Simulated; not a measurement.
# CuF2: from the listed structure to its properties, part 3 of 4

Aim: for CuF2, relax cell and atoms and compute bands, density of states and charges.

DFT r2SCAN, scalar-relativistic, plane waves, PAW.

## Step 4: Changing settings: accuracy high, ecutwfc left out

Contents of input.yaml:

```yaml
crystal:
  lattice:
    - [3.334812173, 0.0, 0.0431075281]
    - [0.0, 4.4935006696, 0.0]
    - [-2.7322549056, 0.0, 4.5410736023]
  atoms:
    - { symbol: Cu, position: [0.0, 0.0, 0.0], spin: 0.87 }
    - { symbol: Cu, position: [0.0, 0.5, 0.5], spin: 0.87 }
    - { symbol: F, position: [0.2562602344, 0.3034885902, 0.2902439524], spin: 0.12 }
    - { symbol: F, position: [0.7437397656, 0.8034885902, 0.2097560476], spin: 0.12 }
    - { symbol: F, position: [0.7437397656, 0.6965114098, 0.7097560476], spin: 0.12 }
    - { symbol: F, position: [0.2562602344, 0.1965114098, 0.7902439524], spin: 0.12 }
kpoints:
  mp_grid: { grid: [10, 6, 6] }
hamiltonian:
  xc: r2scan
scf:
  occupations: { method: gaussian, width: 0.02 }
output:
  forces: true
  eigenvalues: true
  stress: true
magnetization:
  spin_polarized: true
accuracy: high
```

On the command line:

```console
$ dft run input.yaml --threads 1 --pin off --max-ram 2560MiB --backend cpu --events-out ev --progress --plain --runs-dir out
```

What it wrote:

```text
Warning: RAYON_NUM_THREADS=1 ignored (pool sized by the plan → 1); use --threads N
Engine: dft, aarch64-unknown-linux-gnu
Pseudopotentials: kind: paw
Pseudopotential: Cu, paw, valence charge 19, recommended cutoff 500 eV (meta_gga), Cu.paw
Pseudopotential: F, paw, valence charge 7, recommended cutoff 500 eV (meta_gga), F.paw
Functional definition: r2SCAN
  parameter k0 = 0.174
  parameter k1 = 0.065
  parameter a1 = 4.9479
  exchange = r2scan_x(k0 = k0, k1 = k1, a1 = a1)
  correlation = r2scan_c
Crystal: 6 atoms, lattice volume = 68.577 Å³
Basis set: ecut = 500 eV, 1729 PW (Γ), exchange–correlation on 150×200×225 points (125 copies of the dense FFT grid, shifted against one another)
Bands: 41, of which v1, the nominal top of the filled ones, is band 33 counted from 1 (32 counted from 0)
Symmetry: 4 space group operations
Space group: P21/c (ITA 14), of the structure as read, at distance tolerance 4.1e-5 Å
Magnetic group: BNS 14.75 (UNI 82), of the structure as read, at distance tolerance 4.1e-5 Å
k-points: 128 of 360
Non-local potential: Cu, projectors of the file, l = 0: 3, l = 1: 2, l = 2: 3, l = 3: 1
Non-local potential: F, projectors of the file, l = 0: 2, l = 1: 2, l = 2: 1
PAW form: soft (Blöchl's): semilocal exchange-correlation on the pseudo side does not see the compensation charge
PAW frozen core: Cu, regenerated for the run's functional (the file was generated under x = pbe(κ = 0.804, μ = 0.2195149727645171), c = pbe(β = 0.06672455060314922))
PAW frozen core: F, regenerated for the run's functional (the file was generated under x = pbe(κ = 0.804, μ = 0.2195149727645171), c = pbe(β = 0.06672455060314922))
PAW one-centre angular grid: Cu, 590 points (default); XC on 160 Gauss nodes
PAW one-centre angular grid: F, 302 points (default); XC on 160 Gauss nodes
Initial density: superposition of atomic densities (chi_scale 0.1, normalization cell, long waves kept (reshape's long-wave potential 0.01 eV rms))
Starting moments: Σ|m| = 2.22 μB on 6 of 6 sites
Initial wavefunctions: pseudopotential atomic-orbital guess
Functional: x = r2scan, c = r2scan; τ floored in thin density (d = 2e-4 eV/Å³)
SCF iter   1: F=—  HF=-16506.542743 eV  |F-HF|=—  |Δ(HF+E_count)|=         —  Δρ=1.91e-1 (↑8.03e-2 ↓1.91e-1)  dr2=3.42e1  dr2_τ=6.17e-2  dr2_m=2.53e0  M=0.942 μB ∫|m|=0.986 μB  β_m=0.30  ethr=3.10e-3  ⟨swp⟩=6.1  Hψ=39592  notcnv=0  defer=1
preconditioner: auto → Kerker (q_TF=auto, 2.711 Å⁻¹)  [metal: Δε(μ)=0.001 eV  Ē_g=17.440 eV  σ=0.020 eV  W_gap=0.02  n_scr=22 (ndim 8)  ℏωp=31.7 eV  f_vac=0.122  D(μ)=6.48/eV (n_scr^D=80)]
spin=Collinear: Kerker preconditioning applied to the charge; magnetization (m = ρ↑ − ρ↓) channel mixes plain (no charge-response kernel on spin).
SCF iter   2: F=—  HF=-16499.762466 eV  |F-HF|=—  |Δ(HF+E_count)|=    6.78e0  Δρ=5.28e-2 (↑2.58e-2 ↓5.28e-2)  dr2=2.46e0  dr2_τ=8.08e-2  dr2_m=3.24e-1  M=1.098 μB ∫|m|=1.157 μB  β_m=0.30  ethr=3.10e-3  ⟨swp⟩=3.0  Hψ=23621  notcnv=0  defer=718  κ⁻¹=1.0e0(r=1)
spin-set hold released at iteration 2 (site moments show no strong build): the magnetisation degrees of freedom join the quasi-Newton model from the next iteration; the mixer history was kept
SCF iter   3: F=—  HF=-16499.594781 eV  |F-HF|=—  |Δ(HF+E_count)|=   1.68e-1  Δρ=2.83e-2 (↑1.52e-2 ↓2.83e-2)  dr2=5.95e-1  dr2_τ=1.10e-2  dr2_m=7.69e-2  M=1.455 μB ∫|m|=1.513 μB  β_m=1.20  ethr=3.10e-3  ⟨swp⟩=3.0  Hψ=18802  notcnv=0  defer=728  κ⁻¹=1.1e-2(r=2)
SCF iter   4: F=—  HF=-16499.836420 eV  |F-HF|=—  |Δ(HF+E_count)|=   2.42e-1  Δρ=2.15e-2 (↑1.57e-2 ↓2.15e-2)  dr2=2.22e-1  dr2_τ=3.23e-3  dr2_m=8.33e-2  M=1.874 μB ∫|m|=1.974 μB  β_m=1.20  ethr=9.02e-4  ⟨swp⟩=2.4  Hψ=20684  notcnv=0  defer=730  κ⁻¹=3.1e-3(r=3)
SCF iter   5: F=—  HF=-16500.171096 eV  |F-HF|=—  |Δ(HF+E_count)|=   3.35e-1  Δρ=1.18e-2 (↑1.12e-2 ↓1.18e-2)  dr2=1.09e-1  dr2_τ=1.31e-3  dr2_m=4.14e-3  M=2.000 μB ∫|m|=2.127 μB  β_m=1.20  ethr=3.37e-4  ⟨swp⟩=2.0  Hψ=18954  notcnv=0  defer=763  κ⁻¹=2.1e-3(r=4)
SCF iter   6: F=—  HF=-16500.636872 eV  |F-HF|=—  |Δ(HF+E_count)|=   4.66e-1  Δρ=1.38e-2 (↑1.38e-2 ↓6.21e-3)  dr2=8.21e-2  dr2_τ=1.11e-3  dr2_m=3.01e-2  M=2.000 μB ∫|m|=2.151 μB  β_m=1.20  ethr=1.65e-4  ⟨swp⟩=2.5  Hψ=20942  notcnv=0  defer=759  κ⁻¹=1.5e-4(r=5)
SCF iter   7: F=—  HF=-16500.827168 eV  |F-HF|=—  |Δ(HF+E_count)|=   1.90e-1  Δρ=1.94e-2 (↑9.10e-3 ↓1.94e-2)  dr2=7.94e-2  dr2_τ=9.69e-4  dr2_m=1.15e-1  M=2.000 μB ∫|m|=2.125 μB  β_m=1.20  ethr=1.24e-4  ⟨swp⟩=2.0  Hψ=21079  notcnv=0  defer=761  κ⁻¹=8.1e-5(r=6)
SCF iter   8: F=—  HF=-16500.846203 eV  |F-HF|=—  |Δ(HF+E_count)|=   1.90e-2  Δρ=1.36e-2 (↑4.77e-3 ↓1.36e-2)  dr2=5.71e-2  dr2_τ=4.63e-4  dr2_m=4.41e-2  M=2.000 μB ∫|m|=2.131 μB  β_m=1.20  ethr=1.20e-4  ⟨swp⟩=2.0  Hψ=11257  notcnv=0  defer=761  κ⁻¹=7.7e-6(r=7)
SCF iter   9: F=—  HF=-16500.842584 eV  |F-HF|=—  |Δ(HF+E_count)|=   3.62e-3  Δρ=3.40e-3 (↑3.40e-3 ↓2.56e-3)  dr2=2.97e-3  dr2_τ=1.07e-4  dr2_m=4.17e-3  M=2.000 μB ∫|m|=2.136 μB  β_m=1.20  ethr=8.65e-5  ⟨swp⟩=3.1  Hψ=16631  notcnv=0  defer=761  κ⁻¹=2.5e-6(r=8)
SCF iter  10: F=—  HF=-16500.845484 eV  |F-HF|=—  |Δ(HF+E_count)|=   2.90e-3  Δρ=2.34e-3 (↑1.10e-3 ↓2.34e-3)  dr2=3.21e-3  dr2_τ=3.35e-5  dr2_m=4.41e-4  M=2.000 μB ∫|m|=2.142 μB  β_m=1.20  ethr=4.50e-6  ⟨swp⟩=2.0  Hψ=22134  notcnv=0  defer=761  κ⁻¹=3.3e-5(r=8)
SCF iter  11: F=—  HF=-16500.845963 eV  |F-HF|=—  |Δ(HF+E_count)|=   4.79e-4  Δρ=4.94e-4 (↑4.05e-4 ↓4.94e-4)  dr2=2.65e-4  dr2_τ=3.31e-6  dr2_m=5.23e-6  M=2.000 μB ∫|m|=2.140 μB  β_m=1.20  ethr=4.50e-6  ⟨swp⟩=2.5  Hψ=14780  notcnv=0  defer=761  κ⁻¹=8.2e-5(r=8)
SCF iter  12: F=—  HF=-16500.846490 eV  |F-HF|=—  |Δ(HF+E_count)|=   5.27e-4  Δρ=5.80e-4 (↑1.67e-4 ↓5.80e-4)  dr2=1.16e-4  dr2_τ=1.22e-6  dr2_m=7.22e-5  M=2.000 μB ∫|m|=2.140 μB  β_m=1.20  ethr=4.02e-7  ⟨swp⟩=2.0  Hψ=18967  notcnv=0  defer=761  κ⁻¹=1.7e-5(r=8)
SCF iter  13: F=—  HF=-16500.846482 eV  |F-HF|=—  |Δ(HF+E_count)|=   7.95e-6  Δρ=1.50e-4 (↑1.30e-4 ↓1.50e-4)  dr2=2.70e-5  dr2_τ=4.29e-7  dr2_m=3.07e-7  M=2.000 μB ∫|m|=2.140 μB  β_m=1.20  ethr=1.76e-7  ⟨swp⟩=1.5  Hψ=13985  notcnv=0  defer=761  κ⁻¹=7.0e-6(r=8)
SCF iter  14: F=—  HF=-16500.846521 eV  |F-HF|=—  |Δ(HF+E_count)|=   3.88e-5  Δρ=1.07e-4 (↑9.36e-5 ↓1.07e-4)  dr2=1.34e-5  dr2_τ=1.75e-7  dr2_m=5.52e-7  M=2.000 μB ∫|m|=2.140 μB  β_m=1.20  ethr=4.10e-8  ⟨swp⟩=2.0  Hψ=16598  notcnv=0  defer=761  κ⁻¹=4.8e-6(r=8)
SCF iter  15: F=—  HF=-16500.846521 eV  |F-HF|=—  |Δ(HF+E_count)|=   1.47e-7  Δρ=3.53e-5 (↑3.37e-5 ↓3.53e-5)  dr2=1.27e-6  dr2_τ=3.59e-8  dr2_m=2.25e-8  M=2.000 μB ∫|m|=2.140 μB  β_m=1.20  ethr=2.03e-8  ⟨swp⟩=2.0  Hψ=17483  notcnv=0  defer=761  κ⁻¹=6.9e-6(r=8)
SCF iter  16: F=—  HF=-16500.846522 eV  |F-HF|=—  |Δ(HF+E_count)|=   1.04e-6  Δρ=2.97e-5 (↑2.77e-5 ↓2.97e-5)  dr2=7.19e-7  dr2_τ=2.28e-8  dr2_m=8.27e-9  M=2.000 μB ∫|m|=2.140 μB  β_m=1.20  ethr=1.93e-9  ⟨swp⟩=2.1  Hψ=13801  notcnv=0  defer=761  κ⁻¹=1.0e-6(r=8)
SCF iter  17: F=—  HF=-16500.846525 eV  |F-HF|=—  |Δ(HF+E_count)|=   2.58e-6  Δρ=9.19e-6 (↑7.68e-6 ↓9.19e-6)  dr2=1.15e-7  dr2_τ=2.15e-9  dr2_m=5.25e-9  M=2.000 μB ∫|m|=2.140 μB  β_m=1.20  ethr=1.09e-9  ⟨swp⟩=2.0  Hψ=17159  notcnv=0  defer=761  κ⁻¹=3.7e-6(r=8)
iter 18 met the thresholds in force, and the SCF goes on for the forces or the stress (scf.convergence.dr2_threshold)
SCF iter  18: F=-16500.846525 eV  HF=-16500.846525 eV  |F-HF|=5.10e-8  |Δ(HF+E_count)|=   6.62e-8  Δρ=5.66e-6 (↑5.57e-6 ↓5.66e-6)  dr2=2.96e-8  dr2_τ=7.46e-10  dr2_m=4.83e-10  M=2.000 μB ∫|m|=2.140 μB  β_m=1.20  ethr=1.52e-10  ⟨swp⟩=9.7  Hψ=43523  notcnv=0  κ⁻¹=2.7e-6(r=8)
SCF iter  19: F=—  HF=-16500.846525 eV  |F-HF|=—  |Δ(HF+E_count)|=   4.15e-8  Δρ=3.43e-6 (↑3.21e-6 ↓3.43e-6)  dr2=1.06e-8  dr2_τ=2.59e-10  dr2_m=2.89e-11  M=2.000 μB ∫|m|=2.140 μB  β_m=1.20  ethr=4.49e-11  ⟨swp⟩=2.5  Hψ=17435  notcnv=0  κ⁻¹=5.1e-6(r=8)
SCF iter  20: F=—  HF=-16500.846525 eV  |F-HF|=—  |Δ(HF+E_count)|=   6.00e-9  Δρ=1.97e-6 (↑1.44e-6 ↓1.97e-6)  dr2=2.60e-9  dr2_τ=3.98e-11  dr2_m=1.39e-10  M=2.000 μB ∫|m|=2.140 μB  β_m=1.20  ethr=1.61e-11  ⟨swp⟩=2.5  Hψ=17409  notcnv=0  κ⁻¹=4.3e-6(r=8)
SCF iter  21: F=—  HF=-16500.846525 eV  |F-HF|=—  |Δ(HF+E_count)|=   5.61e-9  Δρ=9.64e-7 (↑7.54e-7 ↓9.64e-7)  dr2=6.35e-10  dr2_τ=1.08e-11  dr2_m=1.61e-11  M=2.000 μB ∫|m|=2.140 μB  β_m=1.20  ethr=3.94e-12  ⟨swp⟩=3.0  Hψ=18170  notcnv=0  κ⁻¹=1.0e-5(r=8)
SCF iter  22: F=—  HF=-16500.846525 eV  |F-HF|=—  |Δ(HF+E_count)|=   2.31e-9  Δρ=3.51e-7 (↑3.18e-7 ↓3.51e-7)  dr2=1.04e-10  dr2_τ=3.15e-12  dr2_m=2.13e-12  M=2.000 μB ∫|m|=2.140 μB  β_m=1.20  ethr=1.00e-12  ⟨swp⟩=2.0  Hψ=18183  notcnv=0  κ⁻¹=4.0e-6(r=8)
SCF iter  23: F=-16500.846525 eV  HF=-16500.846525 eV  |F-HF|=9.82e-11  |Δ(HF+E_count)|=  3.71e-10  Δρ=1.82e-7 (↑1.82e-7 ↓1.79e-7)  dr2=3.17e-11  dr2_τ=9.85e-13  dr2_m=8.63e-13  M=2.000 μB ∫|m|=2.140 μB  ethr=1.00e-12  ⟨swp⟩=4.0  Hψ=30924  notcnv=0
SCF 1 converged in 23 iterations: F = -16500.846525 eV  dr2 = 3.17e-11
this state was not tested for a lower state beside it, because the mixer in use, unlike msr1, does not test its closes by its own steps (another_mixer; see scf.mixing.algorithm and scf.lower_state_search)
SCF converged after 23 iterations
Magnetization: 2.0000 μB (34.0000 up, 32.0000 down)
Absolute magnetization: 2.1123 μB (∫|ρ↑−ρ↓|, with the PAW one-centre terms)
Spin contamination: 0.0028 ħ² per cell (⟨S²⟩ above its minimum at these occupations)
Per-site moments (μB) at R_I (Å): [(0.7844774280049384, 0.7859131612959607), (0.7844774280049385, 0.7859131612959607), (0.10707631109508074, 0.7859131612959608), (0.1070763110950807, 0.7859131612959607), (0.10707631109508084, 0.7859131612959607), (0.1070763110950807, 0.7859131612959607)]
Free energy (F): -16500.846525 eV
Harris-Foulkes:  -16500.846525 eV  (|F-HF|=9.82e-11)
Internal energy: -16500.846525 eV  (E = F + TS)
E sigma→0 (E₀):  -16500.846525 eV
Fermi energy:    6.278519 eV
--- Per-component energies (eV) ---
  E_band       = -1275.550401
  E_kinetic    = 1418.404248
  E_local      = -12630.117478  (includes V_loc(G=0)·N_el)
  E_nonlocal   = 1082.993677
  E_hartree    = 5376.981003
  E_xc         = -479.406884
  E_vxc        = -704.375302  (∫ρ·V_xc dr)
  E_paw        = -4162.912006  (= ΣΔE_a)
  E_vpaw       = -1246.418951  (= ΣTr[D̂ρ^β])
  E_aug_tail   = 0.004420  (compensation charges beyond the density's cutoff)
  E_vtau       = 49.996770  (kinetic-family band-sum trace: ∫τ·v_τ [+ j·A + Jᵃ·Aᵃ] dr)
  E_ewald      = -7106.065724
  E_core_change = -0.727782  (= ΣΔE_core)
  E_smearing   = -0.000000  (= −TS)
  E_closure    = -0.000000  (closes the sum)
  Σ components = -16500.846525   (vs F -16500.846525, Δ=0.00e0)
--- Forces (eV/Å), atoms counted from 1 ---
  atom   1  Cu     0.00000000     0.00000000    -0.00000000
  atom   2  Cu     0.00000000     0.00000000    -0.00000000
  atom   3  F     -0.00001820    -0.00067546    -0.00152497
  atom   4  F      0.00001820    -0.00067546     0.00152497
  atom   5  F      0.00001820     0.00067546     0.00152497
  atom   6  F     -0.00001820     0.00067546    -0.00152497
  max |Σ_I F_I| component: 2.17e-19 eV/Å
--- Stress (GPa, compression-positive) ---
       -0.009469       0.000000      -0.018085
        0.000000      -0.005647       0.000000
       -0.018054       0.000000      -0.030582
  P = ⅓ Tr σ = -0.0152 GPa (-0.152 kbar)
--- Band table (eV; the first three rows and the last of 256) ---
  k-point 0 ↑: bands = ["-110.8737", "-110.8736", "-67.2432", "-67.2431", "-67.1447", "-67.1442", "-65.6177", "-65.6177", "-18.8305", "-18.0879", "-18.0560", "-18.0098", "-1.6922", "-1.1514", "-0.0087", "0.4307", "0.4743", "0.4922", "0.7647", "1.4244", "2.2904", "2.6705", "2.6770", "2.8178", "2.8759", "3.1693", "3.4770", "3.5264", "3.8356", "3.9165", "4.3632", "5.0868", "5.0983", "5.4787", "9.6919", "15.1027", "15.3671", "16.1989", "19.3001", "20.1005", "20.5173"]
  k-point 1 ↑: bands = ["-110.8737", "-110.8736", "-67.2432", "-67.2431", "-67.1447", "-67.1442", "-65.6177", "-65.6177", "-18.7861", "-18.1538", "-18.0505", "-18.0001", "-1.5461", "-1.0824", "0.0921", "0.1580", "0.4800", "0.6208", "0.7466", "1.2902", "2.0786", "2.3118", "2.4814", "2.8485", "3.2855", "3.3699", "3.5767", "3.5843", "3.8681", "3.9082", "4.3182", "5.0472", "5.0518", "5.3715", "10.0675", "14.7290", "15.2542", "16.4363", "19.6559", "19.8527", "20.4071"]
  k-point 2 ↑: bands = ["-110.8737", "-110.8736", "-67.2431", "-67.2431", "-67.1446", "-67.1443", "-65.6177", "-65.6177", "-18.6623", "-18.3023", "-18.0359", "-18.0022", "-1.1519", "-0.8947", "-0.1435", "0.1192", "0.3957", "0.6047", "0.9028", "1.1720", "1.5554", "1.8022", "2.4693", "2.7853", "3.6381", "3.6450", "3.6914", "3.8449", "3.9478", "3.9995", "4.2190", "4.9341", "4.9656", "5.0664", "11.0289", "13.5748", "15.6604", "16.4729", "19.6061", "19.8851", "20.8611"]
  k-point 127 ↓: bands = ["-109.3763", "-109.3763", "-65.3071", "-65.3071", "-65.2934", "-65.2934", "-65.1209", "-65.1209", "-17.9774", "-17.9774", "-17.9062", "-17.9062", "-0.4607", "-0.4607", "0.2918", "0.2918", "0.7489", "0.7489", "1.3155", "1.3155", "1.9943", "1.9943", "2.6031", "2.6031", "3.8086", "3.8086", "4.4548", "4.4548", "4.7093", "4.7093", "5.2437", "5.2437", "7.5028", "7.5028", "15.4895", "15.4895", "15.9389", "15.9389", "19.6563", "19.6563", "19.8305"]
```

Wall time 3.4 min (1 thread of Arm Neoverse V2, shared host); peak memory 1.2 GiB.

| run | ending | energy change | pressure (GPa) | gap (eV) | abs. moment (μB) | force (eV/Å) | cycles | time |
| --- | --- | --- | --- | --- | --- | --- | --- | --- |
| step 3 | converged | 0 | 0.0 | 0.75 | 2.11 | 0.00 | - | 15 min |
| variant | converged | 0.0 meV/atom | 0.0 | 0.75 | 2.11 | 0.00 | 23 | 3.4 min |

Changing the accuracy level leaves the energy as it was (0.0 meV/atom).

[end of part 3 of 4]
